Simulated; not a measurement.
# YTl: stress in a strained cell

YTl is deformed so: zz strain of -1 %. What stress and forces result, by LAPW, PAW and all-electron datasets made for the crystal?

Computed with an electronic-structure code (DFT LDA, scalar-relativistic, unless a step's input says otherwise).

**1. Starting point**

The structure is cubic, space group Pm-3m (No. 221). Conventional cell: a = 3.751 Å, b = 3.751 Å, c = 3.751 Å, α = 90.00°, β = 90.00°, γ = 90.00°. Y (site symmetry m-3m) has 8 Tl at 3.25 Å as nearest neighbours. Around Tl (site symmetry m-3m) lie 8 Y at 3.25 Å.

Coordinates:

```
Y Tl
1.0
     3.75100    0.00000    0.00000
     0.00000    3.75100    0.00000
     0.00000    0.00000    3.75100
Y Tl
1 1
Direct
  0.50000 0.50000 0.50000
  0.00000 0.00000 0.00000
```

Atoms are numbered in the order of the input: Y1, Tl2.

**2. After the deformation**

Space group Pm-3m before, P4/mmm after.

**3. LAPW, all electrons**

Input file input.yaml:

```yaml
crystal:
  lattice:
    - [3.751, 0.0, 0.0]
    - [0.0, 3.751, 0.0]
    - [0.0, 0.0, 3.71349]
  atoms:
    - { symbol: "Y", position: [0.5, 0.5, 0.5] }
    - { symbol: Tl, position: [0.0, 0.0, 0.0] }
kpoints:
  mp_grid: { grid: [11, 11, 11] }
  band_path:
    path:
      - [0.0, 0.0, 0.0]
      - [0.0, 0.5, 0.0]
      - [0.5, 0.5, 0.0]
      - [0.0, 0.0, 0.0]
      - [0.0, 0.0, 0.5]
      - [0.0, 0.5, 0.5]
      - [0.5, 0.5, 0.5]
      - [0.0, 0.0, 0.5]
      - [0.0, 0.5, 0.0]
    npoints: 5
scf:
  occupations: { method: fermi_dirac, width: 0.08 }
hamiltonian:
  xc: lda
  pseudopotentials: { kind: all_electron, lapw: { basis_error: 0.00025 } }
output:
  forces: true
  stress: true
  eigenvalues: true
```

On the command line:

```sh
dft run input.yaml --threads 1 --pin off --max-ram 3072MiB --backend cpu --events-out ev --progress --plain --runs-dir out
```

The program printed, shortened:

```text
LAPW: plane waves up to 7.245 Å⁻¹, error target 2.5e-4 eV per atom; small_component_spin mean_spin; Y in spheres of 1.555 Å, 27 of its electrons in bands, Dirac shells []; Tl in spheres of 1.682 Å, 35 of its electrons in bands, Dirac shells []
[...]
Pseudopotentials: kind: all_electron
Pseudopotential: Y, LAPW, valence charge 27, Koelling and Harmon's equation, gaussian nucleus
Pseudopotential: Tl, LAPW, valence charge 35, Koelling and Harmon's equation, gaussian nucleus
Functional definition: SPW92
[...]
Crystal: 2 atoms, lattice volume = 52.249 Å³
Basis set: ecut = 199.9639380400301 eV, 341 PW (Γ), exchange–correlation at level 2
Bands: 38, of which v1, the nominal top of the filled ones, is band 31 counted from 1 (30 counted from 0)
Symmetry: 16 space group operations
Space group: P4/mmm (ITA 123), of the structure as read, at distance tolerance 3.7e-5 Å
k-points: 126 of 1331
[...]
SCF iter   1: F=—  HF=-642496.409629 eV  |F-HF|=—  |Δ(HF+E_count)|=         —  Δρ=8.43e-3  dr2=5.11e-2  ethr=8.22e-5  ⟨swp⟩=3.0  Hψ=29602  notcnv=0
[...]
the basis was enlarged: its passes take 246.6 KiB over the memory plan, 1 of 1 planned eigensolver slots
[...]
SCF iter  10: F=-642496.242558 eV  HF=-642496.242558 eV  |F-HF|=3.75e-8  |Δ(HF+E_count)|=   3.04e-8  Δρ=9.49e-6  dr2=7.29e-8  ethr=2.69e-10  ⟨swp⟩=2.0  Hψ=14469  notcnv=0
[...]
the search or the solves at the SCF's close seem to have found levels that the self-consistency loop had missed (the run counts 2). By its estimate they hold under 1e-12 electrons; where the run keeps them, the occupations were computed again with them
NSCF: frozen V_eff on 41 k-points
SCF converged after 10 iterations
Free energy (F): -642496.242558 eV
[...]
E sigma→0 (E₀):  -642496.228660 eV
Entropy (-TS):   -0.027796 eV (-13.898 meV/atom)
Fermi energy:    15.729574 eV
[...]
--- Forces (eV/Å), atoms counted from 1 ---
  atom   1  Y     -0.00000000     0.00000000     0.00000000
  atom   2  Tl    -0.00000000     0.00000000     0.00000000
[...]
--- Stress (GPa, compression-positive) ---
       -2.460484       0.000000       0.000000
        0.000000      -2.460484       0.000000
        0.000000       0.000000      -2.313979
  P = ⅓ Tr σ = -2.4116 GPa (-24.116 kbar)
--- Band table (eV; the first three rows and the last of 126) ---
[...]
```

It took 52 s on 1 thread of Arm Neoverse V2, shared host; peak memory 0.62 GiB.

Result: pressure -2.41 GPa; no gap.

**4. PAW on the default files**

Input file input.yaml:

```yaml
crystal:
  lattice:
    - [3.751, 0.0, 0.0]
    - [0.0, 3.751, 0.0]
    - [0.0, 0.0, 3.71349]
  atoms:
    - { symbol: "Y", position: [0.5, 0.5, 0.5] }
    - { symbol: Tl, position: [0.0, 0.0, 0.0] }
kpoints:
  mp_grid: { grid: [11, 11, 11] }
scf:
  occupations: { method: fermi_dirac, width: 0.08 }
hamiltonian:
  xc: lda
  pseudopotentials: { kind: paw }
output:
  forces: true
  stress: true
  eigenvalues: true
  efg: { contact_densities: true }
```

On the command line:

```sh
dft run input.yaml --threads 1 --pin off --max-ram 3072MiB --backend cpu --events-out ev --progress --plain --runs-dir out
```

The program printed, shortened:

```text
Y, Tl: output.efg is read without spin–orbit coupling, which moves field gradients at and beside such atoms by some per cent and up to a factor of two; PAW files take it under magnetization.noncollinear and magnetization.spin_orbit
[...]
Pseudopotentials: kind: paw
Pseudopotential: Y, paw, valence charge 11, recommended cutoff 420 eV (normal)
Pseudopotential: Tl, paw, valence charge 13, recommended cutoff 420 eV (normal)
[... 1 set-up line as earlier in the session ...]
[...]
Crystal: 2 atoms, lattice volume = 52.249 Å³
Basis set: ecut = 420 eV, 1021 PW (Γ)
Bands: 16, of which v1, the nominal top of the filled ones, is band 12 counted from 1 (11 counted from 0)
[... 2 set-up lines as earlier in the session ...]
k-points: 126 of 1331
[...]
  atom   1  Y      0.00000000    -0.00000000    -0.00000000
  atom   2  Tl    -0.00000000    -0.00000000    -0.00000000
[...]
--- Stress (GPa, compression-positive) ---
       -2.470954       0.000000       0.000000
        0.000000      -2.470954       0.000000
        0.000000       0.000000      -2.325079
  P = ⅓ Tr σ = -2.4223 GPa (-24.223 kbar)
--- PAW observables at the nuclei: V_zz in 10²¹ V/m², potentials from the cell's mean, atoms counted from 1 ---
  atom   1  Y  V_zz =    -0.080295   η = 0.0000   by run symmetry: allowed
            electrostatic potential = -5719.455293 V   contact ρ = 441927.633244 e/Å³
  atom   2  Tl V_zz =    +0.895131   η = 0.0000   by run symmetry: allowed
            electrostatic potential = -17135.802948 V   contact ρ = 15225038.885843 e/Å³
--- Band table (eV; the first three rows and the last of 126) ---
  k-point 0: bands = ["-30.9481", "-10.9134", "-10.9134", "-10.8994", "0.2196", "0.2290", "0.4717", "0.4789", "0.4789", "2.8230", "11.8028", "11.8073", "14.9722", "14.9722", "15.1667", "15.4259"]
[...]
```

It took 6.3 s on 1 thread of Arm Neoverse V2, shared host; peak memory 0.43 GiB.

Result: pressure -2.42 GPa; no gap; Vzz Y1 -0.08 (η = 0.00), Tl2 0.90 (η = 0.00) (10²¹ V/m²).

**5. Datasets made for this crystal**

Edit input.yaml of step 4 so:

```diff
@@ -14,3 +14,3 @@
   xc: lda
-  pseudopotentials: { kind: paw }
+  pseudopotentials: { kind: all_electron, datasets: crystal }
 output:
```

On the command line:

```sh
dft run input.yaml --threads 1 --pin off --max-ram 3072MiB --backend cpu --events-out ev --progress --plain --runs-dir out
```

The program printed, shortened:

```text
[...]
Y, Tl: output.efg is read without spin–orbit coupling, which moves field gradients at and beside such atoms by some per cent and up to a factor of two; PAW files take it under magnetization.noncollinear and magnetization.spin_orbit
[...]
[... 1 set-up line as earlier in the session ...]
Pseudopotential: Y, paw, valence charge 11, recommended cutoff 240 eV (normal), Koelling and Harmon's equation, gaussian nucleus
Pseudopotential: Tl, paw, valence charge 13, recommended cutoff 240 eV (normal), Koelling and Harmon's equation, gaussian nucleus
[... 1 set-up line as earlier in the session ...]
[...]
Crystal: 2 atoms, lattice volume = 52.249 Å³
Basis set: ecut = 240 eV, 461 PW (Γ)
Bands: 16, of which v1, the nominal top of the filled ones, is band 12 counted from 1 (11 counted from 0)
[... 2 set-up lines as earlier in the session ...]
[...]
--- Forces (eV/Å), atoms counted from 1 ---
  atom   1  Y      0.00000000    -0.00000000    -0.00000000
  atom   2  Tl    -0.00000000     0.00000000     0.00000000
[...]
--- Stress (GPa, compression-positive) ---
       -2.461216       0.000000       0.000000
        0.000000      -2.461216       0.000000
        0.000000       0.000000      -2.314785
  P = ⅓ Tr σ = -2.4124 GPa (-24.124 kbar)
--- PAW observables at the nuclei: V_zz in 10²¹ V/m², potentials from the cell's mean, atoms counted from 1 ---
  atom   1  Y  V_zz =    -0.081238   η = 0.0000   by run symmetry: allowed
            electrostatic potential = -5715.317918 V   contact ρ = 441987.757667 e/Å³
  atom   2  Tl V_zz =    +0.881984   η = 0.0000   by run symmetry: allowed
            electrostatic potential = -17129.323621 V   contact ρ = 15214536.364199 e/Å³
--- Band table (eV; the first three rows and the last of 126) ---
  k-point 0: bands = ["-27.1646", "-7.1274", "-7.1274", "-7.1134", "4.0079", "4.0172", "4.2615", "4.2687", "4.2687", "6.6066", "15.5861", "15.5905", "18.7550", "18.7550", "18.9496"]
[...]
```

It took 10 s on 1 thread of Arm Neoverse V2, shared host; peak memory 0.52 GiB.

Read from it: pressure -2.41 GPa; no gap; Vzz Y1 -0.08 (η = 0.00), Tl2 0.88 (η = 0.00) (10²¹ V/m²).

**6. Side by side**

Stress (GPa, compression positive):

| method | xx | yy | zz | yz | xz | xy |
| --- | --- | --- | --- | --- | --- | --- |
| LAPW | -2.46 | -2.46 | -2.31 | 0.00 | 0.00 | 0.00 |
| PAW | -2.47 | -2.47 | -2.33 | 0.00 | 0.00 | 0.00 |
| crystal datasets | -2.46 | -2.46 | -2.31 | 0.00 | 0.00 | 0.00 |

| method | pressure (GPa) | Vzz Y1 (10²¹ V/m²) | Vzz Tl2 (10²¹ V/m²) | SCF cycles, all passes |
| --- | --- | --- | --- | --- |
| LAPW | -2.41 | – | – | 10 |
| PAW | -2.42 | -0.08 | 0.90 | 6 |
| crystal datasets | -2.41 | -0.08 | 0.88 | 8 |

**7. Outcome**

| quantity | value |
| --- | --- |
| pressure | LAPW -2.41, PAW -2.42, crystal datasets -2.41 GPa |
| largest shear or deviatoric stress (LAPW) | 0.10 GPa |

What this shows: The largest part of the stress beyond the pressure is 0.10 GPa in size, in the zz component; the atoms are carried along and not relaxed. No run of the undeformed cell stands beside it, so the pressure holds what the given cell had before the change. PAW: stress within 0.01 GPa of LAPW. Crystal datasets: stress within 0.01 GPa of LAPW. Spin-orbit coupling is left out, though the cell holds Tl; in elements this heavy it can shift bands and gaps by tenths of an eV.
